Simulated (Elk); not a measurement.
Runs of Elk 11.2.3 (patched build) on MnCo. It takes space group Pm-3m (No. 221, cubic). The conventional cell has a = 2.854 Å, b = 2.854 Å, c = 2.854 Å, α = 90.00°, β = 90.00°, γ = 90.00°. Co (site symmetry m-3m) has 8 Mn at 2.47 Å as nearest neighbours. Mn (site symmetry m-3m) is surrounded by 8 Co at 2.47 Å. The cell comes from a database or a generator and needn't be the stable form of this composition.

```csv
task,level,potentials or basis,cell,band path,tasks,muffin-tin radii,gmaxvr,lmaxapw,rgkmax,gap on the mesh (eV),moment (μB)
band structure,LDA,APW+lo,as given,G-X-M-G-R-X,"[0, 21]","Mn 2.18, Co 2.18 bohr",14,9,8,-,(a)
single point,PBE,APW+lo converged,as given,-,"[0, 33, 43, 53, 73]","Co 2.18, Mn 2.18 bohr",20,10,10,none,4.03
band structure,PBEsol,APW+lo,as given,G-X-M-G-R-X,"[0, 21]","Mn 2.18, Co 2.18 bohr",14,9,8,-,4.02
single point,PBE,APW+lo,"atoms moved at random, drawn with an rms of 0.05 Å",-,[0],"Co 2.16, Mn 2.16 bohr",14,10,8,none,4.03
single point,PBE,APW+lo,as given,-,[0],"Co 2.18, Mn 2.18 bohr",14,9,8,none,4.03
```

Alike in all rows: spin collinear, ferromagnetic start; k mesh 9 × 9 × 9; smearing fermi-dirac 0.05 eV.

Q: Estimate the missing entries.

A: (a) 4.00.

Caveats: no other magnetic states were tried; some core charge leaks from the spheres.

A gap of «none» marks a metal or a gap under the smearing width.

Wall times with 2 atoms in the input: PBEsol band structure, 2.4 min on 2 threads of Arm Neoverse V1; PBE single point (3 runs), 2 to 66 min each on 2 threads of Arm Neoverse V2; LDA band structure, 3 min on 2 threads of Arm Neoverse V1. Launch command: `OMP_NUM_THREADS=2 elk`. This isn't a like-for-like benchmark. The hosts were shared with other jobs.
